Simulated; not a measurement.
# CsLuS2: elastic constants, part 4 of 4

Aim: the elastic tensor from the stress of slightly strained cells, and the moduli that follow. Runs: cell and atoms relaxed (PAW); reference run (PAW, LAPW and crystal datasets).

DFT PBEsol. Earlier steps stand in the parts before.

**6. Reference run, crystal datasets**

Contents of input.yaml:

```yaml
crystal:
  lattice:
    - [1.9756137027, 1.14062110307, 7.90730269405]
    - [-1.9756137027, 1.14062110307, 7.90730269405]
    - [0.0, -2.28124220614, 7.90730269405]
  atoms:
    - { symbol: Cs, position: [0.0, 0.0, 0.0] }
    - { symbol: Lu, position: [0.5, 0.5, 0.5] }
    - { symbol: S, position: [0.773007036426, 0.773007036426, 0.773007036426] }
    - { symbol: S, position: [0.226992963574, 0.226992963574, 0.226992963574] }
kpoints:
  mp_grid: { grid: [6, 6, 6] }
scf:
  occupations: { method: fixed }
hamiltonian:
  xc: pbesol
  pseudopotentials: { kind: all_electron, datasets: crystal }
elastic:
  mode: relaxed_ion
  stencil: two_point
  amplitude: 0.008
```

On the command line:

```
$ dft run input.yaml --threads 2 --pin off --max-ram 5120MiB --backend cpu --events-out ev --progress --plain --runs-dir out
```

The program printed:

```text
hamiltonian.pseudopotentials.datasets: crystal makes datasets for this crystal and solves the spheres of its atoms anew in each pass: cutoff 340.0 eV, the density's 1360.0 eV; for an error of 0.50 meV an atom under PBE, 2.0 meV for the cell; an energy difference from a run of another recipe may be off by several times the error for the cell, under r2SCAN by more, where some 0.1 meV an atom stays at smaller errors; S in spheres of 1.233 Å, 6 of its electrons in bands; Cs in spheres of 1.376 Å, 9 of its electrons in bands; Lu in spheres of 1.376 Å, 25 of its electrons in bands
Engine: dft
Pseudopotentials: kind: all_electron
Pseudopotential: Cs, paw, valence charge 9, recommended cutoff 340 eV (normal), crystal/all_electron/pbesol/scalar/gaussian/Cs, Koelling and Harmon's equation, gaussian nucleus
Pseudopotential: Lu, paw, valence charge 25, recommended cutoff 340 eV (normal), crystal/all_electron/pbesol/scalar/gaussian/Lu, Koelling and Harmon's equation, gaussian nucleus
Pseudopotential: S, paw, valence charge 6, recommended cutoff 340 eV (normal), crystal/all_electron/pbesol/scalar/gaussian/S, Koelling and Harmon's equation, gaussian nucleus
Functional definition: PBEsol
  exchange = pbesol_x
  correlation = pbesol_c
davidson cushion auto → on  (no smearing: the cushion is to keep the highest requested band from converging to the state above it; pin scf.eigensolver.cushion to override)
Crystal: 4 atoms, lattice volume = 106.911 Å³
Basis set: ecut = 340 eV, 1493 PW (Γ), exchange–correlation on 100×100×100 points (8 copies of the dense FFT grid, shifted against one another)
Bands: 28, of which v1, the nominal top of the filled ones, is band 23 counted from 1 (22 counted from 0)
Symmetry: 12 space group operations
Space group: R-3m (ITA 166), of the structure as read, at distance tolerance 4.7e-5 Å
k-points: 32 of 216
Non-local potential: Cs, projectors of the file, l = 0: 2, l = 1: 1, l = 2: 2, l = 3: 2
Non-local potential: Lu, projectors of the file, l = 0: 2, l = 1: 2, l = 2: 1, l = 3: 2
Non-local potential: S, projectors of the file, l = 0: 1, l = 1: 1, l = 2: 2
PAW form: soft (Blöchl's): semilocal exchange-correlation on the pseudo side does not see the compensation charge
PAW one-centre angular grid: Cs, 194 points (default); XC on its mesh's 1853 points in the sphere
PAW one-centre angular grid: Lu, 590 points (default); XC on its mesh's 1827 points in the sphere
PAW one-centre angular grid: S, 110 points (default); XC on its mesh's 1953 points in the sphere
Initial density: superposition of atomic densities (neutral atoms: chi_scale 0, normalization atom)
Initial wavefunctions: pseudopotential atomic-orbital guess
Functional: x = pbesol(κ = 0.804, μ = 0.12345679012345678), c = pbesol(β = 0.046)
iter 1 solved again at ethr=8.20e-3 eV; its pass at ethr=1.00e-1 eV (dr2=3.77e0 eV) is discarded
SCF iter   1: F=—  HF=-629622.312968 eV  |F-HF|=—  |Δ(HF+E_count)|=         —  Δρ=3.86e-2  dr2=3.64e0  ethr=8.20e-3  ⟨swp⟩=3.8  Hψ=5083  notcnv=0
preconditioner: auto → Resta (q_TF=auto, 2.371 Å⁻¹)  ε∞=6.1  [insulator: Δε(μ)=2.959 eV  Ē_g=9.783 eV  n_scr=28 (ndim 8)  ℏωp=22.1 eV  f_vac=0.000  ε∞_Penn≈6.1]
SCF iter   2: F=—  HF=-629621.417836 eV  |F-HF|=—  |Δ(HF+E_count)|=   8.95e-1  Δρ=1.86e-2  dr2=8.85e-1  ethr=7.92e-3  ⟨swp⟩=3.0  Hψ=2152  notcnv=0
SCF iter   3: F=—  HF=-629621.188490 eV  |F-HF|=—  |Δ(HF+E_count)|=   2.29e-1  Δρ=7.02e-3  dr2=9.24e-2  ethr=1.92e-3  ⟨swp⟩=3.4  Hψ=2332  notcnv=0  defer=1
SCF iter   4: F=—  HF=-629621.176177 eV  |F-HF|=—  |Δ(HF+E_count)|=   1.23e-2  Δρ=4.54e-3  dr2=3.60e-2  ethr=2.01e-4  ⟨swp⟩=3.4  Hψ=2940  notcnv=0  defer=1
SCF iter   5: F=—  HF=-629621.161295 eV  |F-HF|=—  |Δ(HF+E_count)|=   1.49e-2  Δρ=1.28e-3  dr2=4.02e-3  ethr=7.82e-5  ⟨swp⟩=3.9  Hψ=2407  notcnv=0
iter 6 solved again at ethr=7.17e-7 eV; its pass at ethr=8.73e-6 eV (dr2=3.30e-4 eV) is discarded
SCF iter   6: F=—  HF=-629621.162978 eV  |F-HF|=—  |Δ(HF+E_count)|=   1.68e-3  Δρ=4.38e-4  dr2=3.29e-4  ethr=7.17e-7  ⟨swp⟩=3.3  Hψ=4938  notcnv=0  defer=4
SCF iter   7: F=—  HF=-629621.163105 eV  |F-HF|=—  |Δ(HF+E_count)|=   1.26e-4  Δρ=2.44e-4  dr2=8.17e-5  ethr=7.15e-7  ⟨swp⟩=3.3  Hψ=2522  notcnv=0  defer=2
SCF iter   8: F=—  HF=-629621.163130 eV  |F-HF|=—  |Δ(HF+E_count)|=   2.52e-5  Δρ=5.17e-5  dr2=5.61e-6  ethr=1.78e-7  ⟨swp⟩=4.0  Hψ=2645  notcnv=0
SCF iter   9: F=—  HF=-629621.163106 eV  |F-HF|=—  |Δ(HF+E_count)|=   2.33e-5  Δρ=1.76e-5  dr2=5.72e-7  ethr=1.22e-8  ⟨swp⟩=4.2  Hψ=2713  notcnv=0  defer=2
SCF iter  10: F=—  HF=-629621.163107 eV  |F-HF|=—  |Δ(HF+E_count)|=   2.15e-7  Δρ=6.81e-6  dr2=8.75e-8  ethr=1.24e-9  ⟨swp⟩=4.1  Hψ=2748  notcnv=0  defer=2
SCF iter  11: F=—  HF=-629621.163107 eV  |F-HF|=—  |Δ(HF+E_count)|=   1.27e-8  Δρ=1.35e-6  dr2=2.82e-9  ethr=1.90e-10  ⟨swp⟩=4.3  Hψ=2794  notcnv=0  defer=4
SCF iter  12: F=—  HF=-629621.163107 eV  |F-HF|=—  |Δ(HF+E_count)|=   5.70e-9  Δρ=3.83e-7  dr2=2.03e-10  ethr=6.13e-12  ⟨swp⟩=4.2  Hψ=2905  notcnv=0  defer=10
SCF iter  13: F=—  HF=-629621.163107 eV  |F-HF|=—  |Δ(HF+E_count)|=  1.16e-10  Δρ=1.22e-7  dr2=2.49e-11  ethr=1.00e-12  ⟨swp⟩=5.1  Hψ=2633  notcnv=0
SCF iter  14: F=—  HF=-629621.163107 eV  |F-HF|=—  |Δ(HF+E_count)|=    0.00e0  Δρ=2.34e-8  dr2=7.44e-13  ethr=1.00e-12  ⟨swp⟩=4.4  Hψ=2065  notcnv=0
SCF iter  15: F=-629621.163107 eV  HF=-629621.163107 eV  |F-HF|=0.00e0  |Δ(HF+E_count)|=    0.00e0  Δρ=7.44e-9  dr2=6.70e-14  ethr=1.00e-12  ⟨swp⟩=4.0  Hψ=2049  notcnv=0
1 of the run's printed levels, from 15.59 eV on, may lie off, as they stand: their residual norms reach 0.015 eV (residual_norms_ev in the JSON report holds each one's)
SCF 1 converged in 15 iterations: F = -629621.163106 eV  dr2 = 6.70e-14
  Residual-converged pass: ⟨swp⟩=5.0  Hψ=3527  notcnv=0  max |occ|·‖R‖ = 9.1e-9 eV (tolerance 1.0e-8 eV)  dr2=7.36e-14  dr2_onsite=4.64e-14  max |Δocc| = 0.0e0
relax step   1: F+E_penalty+E_count = -629621.16310649 eV  Δ(F+E_penalty+E_count) = +0.000e0 eV  max|allowed force component| = 1.551e-3 eV/Å  Δτ_max = 0.0000 Å  (15 SCF iters, accepted)
[... 19 lines left out ...]
relax step   2: F+E_penalty+E_count = -629621.16310634 eV  Δ(F+E_penalty+E_count) = +1.505e-7 eV  max|allowed force component| = 1.880e-3 eV/Å  Δτ_max = 0.0004 Å  (12 SCF iters, rejected (line search))
[... 14 lines left out ...]
relax step   3: F+E_penalty+E_count = -629621.16310672 eV  Δ(F+E_penalty+E_count) = -2.340e-7 eV  max|allowed force component| = 1.614e-7 eV/Å  Δτ_max = 0.0002 Å  (9 SCF iters, accepted)
[... 29 lines left out ...]
relax step   1: F+E_penalty+E_count = -629621.16214636 eV  Δ(F+E_penalty+E_count) = +0.000e0 eV  max|allowed force component| = 4.307e-2 eV/Å  Δτ_max = 0.0000 Å  (14 SCF iters, accepted)
[... 16 lines left out ...]
relax step   2: F+E_penalty+E_count = -629621.16247992 eV  Δ(F+E_penalty+E_count) = -3.336e-4 eV  max|allowed force component| = 2.161e-3 eV/Å  Δτ_max = 0.0080 Å  (12 SCF iters, accepted)
[... 14 lines left out ...]
relax step   3: F+E_penalty+E_count = -629621.16248066 eV  Δ(F+E_penalty+E_count) = -7.343e-7 eV  max|allowed force component| = 1.680e-5 eV/Å  Δτ_max = 0.0003 Å  (12 SCF iters, accepted)
iter 1 solved again at ethr=1.64e-12 eV; its pass at ethr=1.00e-1 eV (dr2=9.33e-4 eV) is discarded
SCF iter   1: F=—  HF=-629621.162507 eV  |F-HF|=—  |Δ(HF+E_count)|=         —  Δρ=3.70e-7  dr2=2.06e-11  ethr=1.64e-12  ⟨swp⟩=9.6  Hψ=27025  notcnv=0  reapply=50
SCF iter   2: F=—  HF=-629621.162481 eV  |F-HF|=—  |Δ(HF+E_count)|=   2.61e-5  Δρ=1.69e-7  dr2=4.70e-12  ethr=1.12e-12 (applied; sched 1.00e-12)  ⟨swp⟩=7.4  Hψ=7377  notcnv=0  reapply=4
SCF iter   3: F=—  HF=-629621.162481 eV  |F-HF|=—  |Δ(HF+E_count)|=    0.00e0  Δρ=8.57e-8  dr2=1.16e-12  ethr=1.00e-12  ⟨swp⟩=6.8  Hψ=4940  notcnv=0
SCF iter   4: F=—  HF=-629621.162481 eV  |F-HF|=—  |Δ(HF+E_count)|=  2.33e-10  Δρ=2.78e-8  dr2=6.95e-13  ethr=1.00e-12  ⟨swp⟩=5.8  Hψ=4623  notcnv=0
SCF iter   5: F=-629621.162481 eV  HF=-629621.162481 eV  |F-HF|=1.16e-10  |Δ(HF+E_count)|=  4.66e-10  Δρ=6.44e-9  dr2=2.20e-14  ethr=1.00e-12  ⟨swp⟩=4.7  Hψ=4439  notcnv=0
SCF 31 converged in 5 iterations: F = -629621.162481 eV  dr2 = 2.20e-14
  Residual-converged pass: ⟨swp⟩=4.7  Hψ=6659  notcnv=0  reapply=3  max |occ|·‖R‖ = 9.9e-9 eV (tolerance 1.0e-8 eV)  dr2=2.29e-14  dr2_onsite=6.19e-14  max |Δocc| = 0.0e0
SCF converged after 10 iterations
Free energy (F): -629621.163107 eV
Harris-Foulkes:  -629621.163107 eV  (|F-HF|=0.00e0)
Internal energy: -629621.163107 eV  (E = F + TS)
E sigma→0 (E₀):  -629621.163107 eV
Past the cutoff: the bands carry plane waves up to 1.75 times it, of which those up to 1.5 times it add -0.000311 eV an atom, each by itself; the spheres take 0.000119 eV an atom off the energy for waves past 1.75 times it
By the cutoff:   a pressure is off by up to 0.005 GPa (1.2 times the spheres' own share and the shells' term, over an atom's volume, and 0.004 GPa: a bound that held against runs at twice the plane waves)
Past the cutoffs: a stress includes 0.0013 GPa for waves and charges beyond them, in addition to the slope of what the spheres take
In the spheres:  the bands' charges fall short by 9.6e-7 e at most (sound up to 1e-3)
Fermi energy:    9.736589 eV
--- Per-component energies (eV) ---
  E_band       = -21.100832
  E_kinetic    = 605.700930
  E_local      = -7315.657473  (includes V_loc(G=0)·N_el)
  E_nonlocal   = -1652.125186
  E_hartree    = 3566.743152
  E_xc         = -351.962170
  E_vxc        = -447.022972  (∫ρ·V_xc dr)
  E_paw        = -636873.020405  (= ΣΔE_a)
  E_vpaw       = -14621.754068  (= ΣTr[D̂ρ^β])
  E_ewald      = -3877.113587
  E_smearing   = -0.000000  (= −TS)
  E_closure    = 16276.271633  (closes the sum)
  Σ components = -629621.163107   (vs F -629621.163107, Δ=0.00e0)
  The terms above E_closure are by the made datasets' own strengths, without shells solved beside the bands.
--- Forces (eV/Å), atoms counted from 1 ---
  atom   1  Cs    -0.00000000     0.00000000     0.00000000
  atom   2  Lu    -0.00000000     0.00000000    -0.00000000
  atom   3  S      0.00000000    -0.00000000     0.00000016
  atom   4  S      0.00000000     0.00000000    -0.00000016
  max |Σ_I F_I| component: 2.65e-23 eV/Å
--- Stress (GPa, compression-positive) ---
        0.013564       0.000000       0.000000
        0.000000       0.013564       0.000000
        0.000000       0.000000      -0.012605
  P = ⅓ Tr σ = 0.0048 GPa (0.048 kbar)
--- Band table (eV; the first three rows and the last of 32) ---
  k-point 0: bands = ["-45.1430", "-15.8990", "-15.7851", "-15.7851", "-11.4964", "-2.0456", "-1.3721", "2.0993", "2.4434", "2.4434", "6.0480", "6.0480", "6.0800", "6.0937", "6.1119", "6.1119", "6.1442", "6.4885", "7.9429", "7.9429", "9.6313", "9.7366", "9.7366", "12.4956", "13.3547", "13.3717", "13.3717", "15.0023"]
[... 3 lines left out ...]
--- Elastic constants: 3 strain directions × 2 members + reference (group order 12) ---
  dense FFT box of the reference and of every strained cell: 50×50×50
  strains applied: 11, 33, 23; error gains: componentwise 1.00 (the most a stress slope's error grows in a printed constant), spectral 1.41 (1 for all six strains in a standard setting)
  reference relaxed by the batch: 3 steps; max|allowed force component| 1.55e-3 eV/Å at the deck's positions, 1.61e-7 at the last accepted step, 1.60e-7 by the solve of record
  largest displacement 1.7e-4 Å; the constants are those of the deck's cell at these positions:
  atoms:
    - { symbol: Cs, position: [-5.0464373996468864e-37, -6.684928950540332e-37, 1.1731366350187218e-36] }
    - { symbol: Lu, position: [0.5, 0.5, 0.5] }
    - { symbol: S, position: [0.7729999188185248, 0.7729999188185248, 0.7729999188185248] }
    - { symbol: S, position: [0.22700008118147522, 0.22700008118147522, 0.22700008118147522] }
  C = ∂σ_k/∂η_j (tension-positive GPa; Voigt order 11 22 33 23 13 12):
        88.050     23.047     26.550     10.520      0.000      0.000
        23.047     88.050     26.550    -10.520      0.000      0.000
        26.506     26.506    100.702      0.000      0.000      0.000
        10.523    -10.523     -0.000     28.922      0.000      0.000
        -0.000      0.000     -0.000     -0.000     28.922     10.523
         0.000     -0.000     -0.000     -0.000     10.520     32.502
  reference stress σ⁰ (GPa):     -0.014     -0.014      0.013     -0.000     -0.000     -0.000
  C* (energy form; C + prestress term) asymmetry max|C*_kj − C*_jk| = 1.737e-2 GPa — a small one proves nothing (zero by symmetry where the batch's group is 432, −43m or m−3m); a large one is finite-difference/SCF noise where every solve meets its electron count
  moduli (Voigt/Reuss/Hill, GPa): K = 47.67/47.39/47.53   G = 31.45/28.19/29.82   E = 73.98   ν = 0.241
  mechanically stable: yes (min eigenvalue of sym C = 20.04 GPa)
  where every solve meets its electron count the energy-path curvature estimates C_jj along a normal strain and C_jj − ¼(σ⁰_aa + σ⁰_bb) along a shear (ab), closely only under elastic.basis: deformed
  strain η (Voigt 11):  stress-route row diagonal C_11 = 88.05 GPa, energy-path curvature d²(F+E_count)/dδ²/Ω₀ = 88.03 GPa
         δ    σ_11 (GPa)             F (eV)   n_scf  n_hpsi   n_pw
    -8.000e-3      -0.7336     -629621.1611266       4   50534   1528   relax 5 steps, max|allowed force component| 2.35e-7 eV/Å
     8.000e-3       0.6752     -629621.1613275       5   55131   1554   relax 3 steps, max|allowed force component| 6.62e-6 eV/Å
  strain η (Voigt 33):  stress-route row diagonal C_33 = 100.70 GPa, energy-path curvature d²(F+E_count)/dδ²/Ω₀ = 100.70 GPa
         δ    σ_33 (GPa)             F (eV)   n_scf  n_hpsi   n_pw
    -8.000e-3      -0.8091     -629621.1609950       6   27092   1528   relax 3 steps, max|allowed force component| 2.58e-7 eV/Å
     8.000e-3       0.8021     -629621.1609180       5   25602   1554   relax 3 steps, max|allowed force component| 5.86e-7 eV/Å
  strain η (Voigt 23):  stress-route row diagonal C_44 = 28.92 GPa, energy-path curvature d²(F+E_count)/dδ²/Ω₀ = 28.92 GPa
         δ    σ_23 (GPa)             F (eV)   n_scf  n_hpsi   n_pw
    -8.000e-3      -0.2268     -629621.1624976       5   54814   1540   relax 4 steps, max|allowed force component| 5.30e-7 eV/Å
     8.000e-3       0.2360     -629621.1624806       5   55063   1538   relax 3 steps, max|allowed force component| 1.68e-5 eV/Å
```

It took 6 min on 2 threads of Intel Xeon 6975P-C (Granite Rapids), shared host; peak memory 1.3 GiB.

C in GPa (Voigt order xx, yy, zz, yz, xz, xy):

```
 88.0  23.0  26.5  10.5   0.0   0.0
 23.0  88.0  26.5 -10.5   0.0   0.0
 26.5  26.5 100.7   0.0   0.0   0.0
 10.5 -10.5   0.0  28.9   0.0   0.0
  0.0   0.0   0.0   0.0  28.9  10.5
  0.0   0.0   0.0   0.0  10.5  32.5
```

**7. Side by side**

```
                           run   C11   C12   C13   C14    C33   C44     K     G     E  Poisson ratio
             ions relaxed, PAW  88.1  23.0  26.5  10.5  100.7  28.9  47.5  29.8  74.0          0.241
            ions relaxed, LAPW  88.1  23.0  26.5  10.5  100.8  29.0  47.5  29.9  74.1          0.240
ions relaxed, crystal datasets  88.0  23.0  26.5  10.5  100.7  28.9  47.5  29.8  74.0          0.241
```

Constants and moduli in GPa; K, G and E are Hill averages.

**8. Summary of results**

The summary covers parts 1 to 4.

| quantity | value |
| --- | --- |
| C11 (PAW) | 88 GPa |
| C12 (PAW) | 23 GPa |
| C13 (PAW) | 27 GPa |
| C14 (PAW) | 11 GPa |
| C33 (PAW) | 101 GPa |
| C44 (PAW) | 29 GPa |
| bulk, shear and Young's modulus | 48, 30, 74 GPa |
| Debye temperature from sound speeds | 248 K |
| universal anisotropy index | 0.58 |

All eigenvalues are positive, so the crystal is mechanically stable; by PAW K = 48 and G = 30 GPa, K/G = 1.59, on the brittle side of Pugh's rough line at 1.75, which was drawn for metals. Young's modulus runs from 53 to 94 GPa with direction. Cautions: frozen-core PAW files fitted under PBE, their cores solved anew for the functional of the run.
